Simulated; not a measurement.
# [AuF4]-: single points with varied inputs, part 2 of 2

Gaussian basis; the settings change from run to run.

## (11) wB97X-V/def2-TZVP

The input, in.yaml:

```yaml
crystal:
  periodic: [false, false, false]
  atoms:
    - {symbol: Au, position_ang: [-0.000002, -0.000003, -0.000030]}
    - {symbol: F, position_ang: [1.933276, -0.027055, 0.004808]}
    - {symbol: F, position_ang: [0.027037, 1.933264, 0.008255]}
    - {symbol: F, position_ang: [-1.933280, 0.027054, -0.004792]}
    - {symbol: F, position_ang: [-0.027031, -1.933269, -0.008242]}
basis:
  gaussian: {orbitals: def2-TZVP}
total_charge: -1
hamiltonian: {xc: {name: wB97X-V}}
scf: {omitted_lower_state_checks: [starts]}
output: {forces: true}
```

On the command line:

```bash
$ dft run in.yaml --threads 2 --pin off --events-out ev --progress --plain --max-ram 4352MiB
```

Standard output:

```text
Functional definition: wB97X-V
  name "wB97X-V"
  cite "Mardirossian & Head-Gordon, Phys. Chem. Chem. Phys. 16, 9904 (2014) doi:10.1039/C3CP54374A"
  cite "Becke, J. Chem. Phys. 107, 8554 (1997) doi:10.1063/1.475007"
  cite "Vydrov & Van Voorhis, J. Chem. Phys. 133, 244103 (2010) doi:10.1063/1.3521275"
  parameter omega = 0.3/bohr
  parameter cx = 0.167
  parameter cx1 = 0.603
  parameter cx2 = 1.194
  parameter css0 = 0.556
  parameter css1 = -0.257
  parameter cos0 = 1.219
  parameter cos1 = -1.850
  parameter b = 6.0
  parameter c = 0.01
  exchange = spin_sum(e_x_unif_sr(omega)*poly(b97_u_x, 1 - cx, cx1, cx2)) + cx*exact_x_sr(omega) + exact_x_lr(omega)
  correlation = spin_sum(e_c_pw_same_spin*poly(b97_u_same, css0, css1))
      + integral(e_c_pw_opposite_spin*poly(b97_u_opposite, cos0, cos1)) + vv10(b, c)
these checks for a lower state are left out or cut short: starts
985 factors; their error is unknown
188 factors; integrals over basis functions are off by at most 1.3e-5 eV
mean field evaluation 1: about -14557.8079 eV, gradient 5.6e1 eV
mean field evaluation 2: about -14554.3678 eV, gradient 7.9e1 eV
mean field evaluation 4: about -14563.0774 eV, gradient 1.9e0 eV
mean field evaluation 8: about -14563.1364 eV, gradient 3.1e-2 eV
mean field evaluation 16: about -14563.1364 eV, gradient 3.3e-5 eV
mean field -14563.13635848 eV, -535.1853899259 hartree, gradient 3.3e-5 eV, S^2 0.000000; 0 other end points of the search recorded, 0 dependent functions left out
the calculation of the forces begins
reference -14563.13635595 eV, -535.1853898328 hartree; 28, 28 occupied and 136, 136 virtual orbitals, 985 factors
Total energy: -14563.13635595 eV, -535.1853898328 hartree
Atom 0 at    -0.000002    -0.000003    -0.000030 Å, force     0.000048    -0.000002     0.000407 eV/Å
Atom 1 at     1.933276    -0.027055     0.004808 Å, force    -0.262923     0.003680    -0.000756 eV/Å
Atom 2 at     0.027037     1.933264     0.008255 Å, force    -0.003696    -0.262921    -0.001222 eV/Å
Atom 3 at    -1.933280     0.027054    -0.004792 Å, force     0.262915    -0.003679     0.000549 eV/Å
Atom 4 at    -0.027031    -1.933269    -0.008242 Å, force     0.003657     0.262923     0.001022 eV/Å
Dipole moment:    -0.000003     0.000000    -0.000042 e Å
Checks for a lower state left out: starts
```

It took 9 s on 2 threads of Arm Neoverse V1, shared host.

Largest force 0.263 eV/Å.

## (12) B3LYP/ANO-RCC-VTZP

Options: multiplicity 3, D3(BJ) dispersion.

in.yaml, as its differences from that of step 11:

```diff
@@ -9,6 +9,6 @@
 basis:
-  gaussian: {orbitals: def2-TZVP}
+  gaussian: {orbitals: ANO-RCC-VTZP}
 total_charge: -1
-hamiltonian: {xc: {name: wB97X-V}}
+magnetization: {spin_polarized: true, initial_magnetization: 2}
+hamiltonian: {xc: {name: B3LYP}, dispersion: d3bj}
 scf: {omitted_lower_state_checks: [starts]}
-output: {forces: true}
```

Launched as before.

Standard output:

```text
Functional definition: B3LYP
  name "B3LYP"
  cite "Stephens, Devlin, Chabalowski & Frisch, J. Phys. Chem. 98, 11623 (1994) doi:10.1021/j100096a001"
  cite "Becke, Phys. Rev. A 38, 3098 (1988) doi:10.1103/PhysRevA.38.3098"
  cite "Lee, Yang & Parr, Phys. Rev. B 37, 785 (1988) doi:10.1103/PhysRevB.37.785"
  cite "Vosko, Wilk & Nusair, Can. J. Phys. 58, 1200 (1980) doi:10.1139/p80-159"
  parameter a0 = 0.2
  parameter ax = 0.72
  parameter ac = 0.81
  exchange = (1 - a0 - ax)*slater_x + ax*b88_x + a0*exact_x
  correlation = (1 - ac)*vwn_rpa_c + ac*lyp_c
these checks for a lower state are left out or cut short: starts
1494 factors; integrals over basis functions are off by at most 1.4e-3 eV
mean field evaluation 1: about -528380.3198 eV, gradient 5.7e1 eV
mean field evaluation 2: about -528340.6934 eV, gradient 1.4e2 eV
mean field evaluation 4: about -528389.4215 eV, gradient 6.3e0 eV
mean field evaluation 8: about -528389.5614 eV, gradient 2.5e-1 eV
mean field evaluation 16: about -528389.5616 eV, gradient 3.7e-5 eV
mean field -528389.56163270 eV, -19417.9582346933 hartree, gradient 9.7e-6 eV, S^2 2.006056; 0 other end points of the search recorded, 0 dependent functions left out
reference -528389.56190045 eV, -19417.9582445330 hartree; 59, 57 occupied and 145, 147 virtual orbitals, 1494 factors
Total energy: -528389.69648912 eV, -19417.9631905752 hartree
Relativity: scalar
Checks for a lower state left out: starts
```

It took 36 s on 2 threads of Arm Neoverse V1, shared host; peak memory 1.1 GiB.

⟨S²⟩ 2.006.

## (13) PBEsol/ANO-RCC-VTZP

Options: the search for lower states set to full.

in.yaml, as its differences from that of step 12:

```diff
@@ -11,4 +11,3 @@
 total_charge: -1
-magnetization: {spin_polarized: true, initial_magnetization: 2}
-hamiltonian: {xc: {name: B3LYP}, dispersion: d3bj}
-scf: {omitted_lower_state_checks: [starts]}
+hamiltonian: {xc: {name: PBEsol}}
+scf: {lower_state_search: full}
```

Launched as before.

Standard output:

```text
Functional definition: PBEsol
  name "PBEsol"
  cite "Perdew et al., Phys. Rev. Lett. 100, 136406 (2008) doi:10.1103/PhysRevLett.100.136406"
  cite "Perdew, Burke & Ernzerhof, Phys. Rev. Lett. 77, 3865 (1996) doi:10.1103/PhysRevLett.77.3865"
  parent pbesol
  exchange = pbesol_x
  correlation = pbesol_c
1769 factors; their error is unknown
mean field evaluation 1: about -528178.5363 eV, gradient 8.6e1 eV
mean field evaluation 2: about -528128.2371 eV, gradient 2.2e2 eV
mean field evaluation 4: about -528188.0916 eV, gradient 1.4e1 eV
mean field evaluation 8: about -528188.3468 eV, gradient 1.5e-1 eV
mean field evaluation 16: about -528188.3297 eV, gradient 2.0e-5 eV
mean field evaluation 32: about -528188.3367 eV, gradient 2.0e0 eV
mean field evaluation 64: about -528188.3297 eV, gradient 2.4e-5 eV
mean field -528188.32965816 eV, -19410.5630960289 hartree, gradient 2.4e-5 eV, S^2 0.000000; 2 other end points of the search recorded, 0 dependent functions left out
reference -528188.32971326 eV, -19410.5630980538 hartree; 58, 58 occupied and 146, 146 virtual orbitals, 1769 factors
Total energy: -528188.32971326 eV, -19410.5630980538 hartree
Relativity: scalar
```

It took 15 s on 2 threads of Arm Neoverse V1, shared host; peak memory 0.56 GiB.

## (14) The runs in one table

| level | charge | multiplicity | geometry | functions | energy (eV) | time |
| --- | --- | --- | --- | --- | --- | --- |
| SPW92/def2-mTZVPP | -2 | 2 | relaxed | 132 | -14489.967 | 1.6 s |
| BLYP/ANO-RCC-VTZP | -1 | 1 | relaxed | 204 | -528414.007 | 13 s |
| B3LYP/x2c-TZVPPall | -1 | 1 | relaxed | 221 | -528391.929 | 8.5 s |
| PBE0/def2-TZVP | -1 | 1 | relaxed | 164 | -14557.289 | 2.3 s |
| SVWN5/def2-SVPD | -1 | 1 | relaxed | 127 | -14482.466 | 0.7 s |
| rPW86-PBE/x2c-TZVPPall | -2 | 2 | relaxed, point charge | 221 | -528416.649 | 26 s |
| revPBE/x2c-TZVPPall | -2 | 2 | relaxed | 221 | -528389.897 | 9 s |
| CAM-B3LYP/def2-TZVP | -1 | 1 | shaken | 164 | -14563.702 | 3.1 s |
| B2PLYP/def2-SVP | -1 | 1 | shaken | 88 | -14539.356 | 10 s |
| wB97X-V/def2-TZVP | -1 | 1 | relaxed | 164 | -14563.136 | 9 s |
| B3LYP/ANO-RCC-VTZP | -1 | 3 | relaxed | 204 | -528389.696 | 36 s |
| PBEsol/ANO-RCC-VTZP | -1 | 1 | relaxed | 204 | -528188.330 | 15 s |

## (15) Outcome

The summary covers parts 1 to 2.

```
                                         quantity                     value
                                             runs                        12
                                         quickest    SVWN5/def2-SVPD, 0.7 s
                                          slowest  B3LYP/ANO-RCC-VTZP, 36 s
spread of total energies, same state and geometry               513931.5 eV
```

Run time spans a factor of 51, from SVWN5/def2-SVPD to B3LYP/ANO-RCC-VTZP. The jobs differ in tasks and options as well as level. The totals spread over 513932 eV; they can't be compared across methods or bases. Some of these runs are scalar-relativistic and others not, which shifts the totals of all-electron atoms past neon by eV; core potentials, where a basis has them, take the core out of the total altogether. At the PBE0-D4/def2-SVPD geometry and in the same state, runs without warnings or point charges leave forces up to 0.74 eV/Å (BLYP/ANO-RCC-VTZP), against 2.4 eV/Å where the atoms were moved.
